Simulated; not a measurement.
**Cl₂FHOTi: reading failed and doubtful runs**

3 inputs were typed for Cl₂FHOTi. Each is run as it stands; the log then has to tell whether the result can be used.

Computed with an electronic-structure code, Gaussian basis. Level: the settings change from run to run.

### Step 1. The molecule

An earlier PBE0-D4 in a triple-zeta def2 set relaxation fixed the geometry.

SMILES `[OH][Ti]([F])([Cl])[Cl]`, 6 atoms, charge 0, spin multiplicity 1.

Atoms are counted from 1 here; the program's logs count them from 0.

Bond lengths: O1–Ti2 1.751 Å, O1–H6 0.958 Å, Ti2–F3 1.740 Å, Ti2–Cl4 2.186 Å, Ti2–Cl5 2.186 Å. Angles: Ti2–O1–H6 144.0°, O1–Ti2–F3 109.1°, O1–Ti2–Cl4 109.6°, O1–Ti2–Cl5 109.6°, F3–Ti2–Cl4 109.2°, F3–Ti2–Cl5 109.2°, Cl4–Ti2–Cl5 110.2°.

### Step 2. Try 1

Contents of in.yaml:

```yaml
crystal:
  periodic: [false, false, false]
  atoms:
    - {symbol: O, position_ang: [0.375699, 0.000783, -0.374098]}
    - {symbol: Ti, position_ang: [0.075699, -0.049217, -0.374098]}
    - {symbol: F, position_ang: [-0.953816, 1.128271, -1.136740]}
    - {symbol: Cl, position_ang: [-0.459888, -2.042873, -1.091926]}
    - {symbol: Cl, position_ang: [2.159149, 0.393048, -0.864468]}
    - {symbol: H, position_ang: [-0.629466, 0.475749, 2.060528]}
basis:
  gaussian: {orbitals: cc-pVTZ}
hamiltonian: {xc: {name: B3LYP5}}
scf: {lower_state_search: off}
output: {forces: true}
```

Launch:

```bash
$ dft run in.yaml --threads 4 --pin off --events-out ev --progress --plain --max-ram 10444MiB
```

What it wrote, cut to the lines that bear on the results:

```text
Functional definition: B3LYP5
  name "B3LYP5"
  cite "Stephens, Devlin, Chabalowski & Frisch, J. Phys. Chem. 98, 11623 (1994) doi:10.1021/j100096a001"
  cite "Becke, Phys. Rev. A 38, 3098 (1988) doi:10.1103/PhysRevA.38.3098"
  cite "Lee, Yang & Parr, Phys. Rev. B 37, 785 (1988) doi:10.1103/PhysRevB.37.785"
  cite "Vosko, Wilk & Nusair, Can. J. Phys. 58, 1200 (1980) doi:10.1139/p80-159"
[...]
1528 factors; their error is unknown
[...]
a density is far from that of the atoms, so the factors are made again for it
1476 factors; integrals over basis functions are off by at most 5.9e-4 eV
mean field -51358.83451509 eV, -1887.4023561612 hartree, gradient 2.4e-6 eV, S^2 0.000000; 0 other end points of the search recorded, 0 dependent functions left out
[...]
reference -51358.83482662 eV, -1887.4023676095 hartree; 37, 37 occupied and 173, 173 virtual orbitals, 1476 factors
Total energy: -51358.83482662 eV, -1887.4023676095 hartree
Atom 0 at     0.375699     0.000783    -0.374098 Å, force 11657.429548  1944.839310    -7.938081 eV/Å
Atom 1 at     0.075699    -0.049217    -0.374098 Å, force -11653.455318 -1946.413558    12.639188 eV/Å
Atom 2 at    -0.953816     1.128271    -1.136740 Å, force    -3.749586     5.455039    -3.294858 eV/Å
Atom 3 at    -0.459888    -2.042873    -1.091926 Å, force    -0.545145    -3.834488    -1.502006 eV/Å
Atom 4 at     2.159149     0.393048    -0.864468 Å, force    -0.033692    -0.074534     0.854239 eV/Å
Atom 5 at    -0.629466     0.475749     2.060528 Å, force     0.354191     0.028232    -0.758483 eV/Å
Dipole moment:     0.878323     0.318248     0.382937 e Å
Checks for a lower state left out: stability, starts, cluster_reference, orbital_swaps, neighbouring_geometries, increment
```

It took 8 s on 4 threads of Intel Xeon 6975P-C, shared host; peak memory 0.74 GiB.

What is wrong: It ended without an error, which proves nothing about the input. One atom was put on top of another. The shortest distance is 0.30 Å (O1–Ti2), against 0.96 Å in the relaxed molecule. Its energy is no property of the relaxed molecule. Fix: restore the atom's position.

### Step 3. Try 2

Contents of in.yaml:

```yaml
crystal:
  periodic: [false, false, false]
  atoms:
    - {symbol: O, position_ang: [-0.284591, 0.239580, 2.470155]}
    - {symbol: Ti, position_ang: [0.125646, 0.005692, -0.579634]}
    - {symbol: F, position_ang: [-1.787352, 2.436610, -2.360807]}
    - {symbol: Cl, position_ang: [-1.848567, -4.541696, -2.331221]}
    - {symbol: Cl, position_ang: [4.877221, 1.212292, -1.879951]}
    - {symbol: H, position_ang: [-1.126342, 0.799852, 5.248853]}
basis:
  gaussian: {orbitals: "6-31G*", final_grid: {core_spheres: 8, valence_spheres: 7, degree: 23}}
hamiltonian: {xc: {name: r2SCAN50}}
scf: {lower_state_search: light}
output: {forces: true}
```

The command is unchanged.

What it wrote, cut to the lines that bear on the results:

```text
Functional definition: r2SCAN50
  name "r2SCAN50"
  cite "Bursch, Neugebauer, Ehlert & Grimme, J. Chem. Phys. 156, 134105 (2022) doi:10.1063/5.0086040"
  cite "Furness, Kaplan, Ning, Perdew & Sun, J. Phys. Chem. Lett. 11, 8208 (2020) doi:10.1021/acs.jpclett.0c02405"
  cite "Furness, Kaplan, Ning, Perdew & Sun, J. Phys. Chem. Lett. 11, 9248 (2020) doi:10.1021/acs.jpclett.0c03077"
  parent r2scan
[...]
982 factors; integrals over basis functions are off by at most 6.6e-4 eV
[...]
mean field -52905.80485395 eV, -1944.2524675401 hartree, gradient 3.5e-9 eV, S^2 0.000000; 12 other end points of the search recorded, 0 dependent functions left out
[...]
reference -52905.80487003 eV, -1944.2524681310 hartree; 37, 37 occupied and 69, 69 virtual orbitals, 982 factors
Total energy: -52905.80487003 eV, -1944.2524681310 hartree
Atom 0 at    -0.284591     0.239580     2.470155 Å, force     0.354843    -0.234606    -1.075600 eV/Å
Atom 1 at     0.125646     0.005692    -0.579634 Å, force    -1.366558     1.596572     0.518664 eV/Å
Atom 2 at    -1.787352     2.436610    -2.360807 Å, force     1.123332    -1.426567     0.977242 eV/Å
Atom 3 at    -1.848567    -4.541696    -2.331221 Å, force     0.123086     0.227905     0.112943 eV/Å
Atom 4 at     4.877221     1.212292    -1.879951 Å, force    -0.302181    -0.106072     0.105863 eV/Å
Atom 5 at    -1.126342     0.799852     5.248853 Å, force     0.067476    -0.057232    -0.639112 eV/Å
Dipole moment:    -0.021988    -0.195101     2.008776 e Å
```

It took 42 s on 4 threads of Intel Xeon 6975P-C, shared host; peak memory 0.31 GiB.

What is wrong: It ended without an error, which proves nothing about the input. The geometry is stretched to more than twice its size. The shortest distance is 2.96 Å (O1–H6), against 0.96 Å in the relaxed molecule. Its coordinates are also moved off the relaxed structure. Its energy is no property of the relaxed molecule. Cure: use the relaxed coordinates.

### Step 4. Try 3

Contents of in.yaml:

```yaml
crystal:
  periodic: [false, false, false]
  atoms:
    - {symbol: O, position_ang: [-0.149679, 0.031021, 1.360604]}
    - {symbol: Ti, position_ang: [0.075699, -0.049217, -0.374098]}
    - {symbol: F, position_ang: [-0.953816, 1.128271, -1.136740]}
    - {symbol: Cl, position_ang: [-0.459888, -2.042873, -1.091926]}
    - {symbol: Cl, position_ang: [2.159149, 0.393048, -0.864468]}
    - {symbol: H, position_ang: [-0.629466, 0.475749, 2.060528]}
basis:
  gaussian: {orbitals: aug-cc-pVDZ}
magnetization: {spin_polarized: true, initial_magnetization: 3}
hamiltonian: {xc: {name: HF}}
correlation: {method: rpa}
```

The command is unchanged.

What it wrote:

```text
Error: a molecule whose nuclei and cores have a total charge of 74 cannot have a net charge of 0 together with 3 unpaired electrons
```

Wall time 0.05 s (4 threads of Intel Xeon 6975P-C, shared host).

What is wrong: Refused before any calculation. The number of unpaired electrons doesn't fit the electron count. Cure: make charge and initial_magnetization agree: an even electron count takes an even number of unpaired electrons.

### Step 5. Summary

| try | level | ended | cause | time |
| --- | --- | --- | --- | --- |
| 1 | B3LYP5/cc-pVTZ | converged | one atom was put on top of another | 8 s |
| 2 | r2SCAN50/6-31G* | converged | the geometry is stretched to more than twice its size | 42 s |
| 3 | RPA/aug-cc-pVDZ | refused | the number of unpaired electrons doesn't fit the electron count | 0.05 s |

**Reading.** 2 converged, 1 refused. A refusal costs next to no computing time. The dangerous case is the input that converges on a wrong geometry, charge, spin, basis or grid: often only a look at the input shows it.
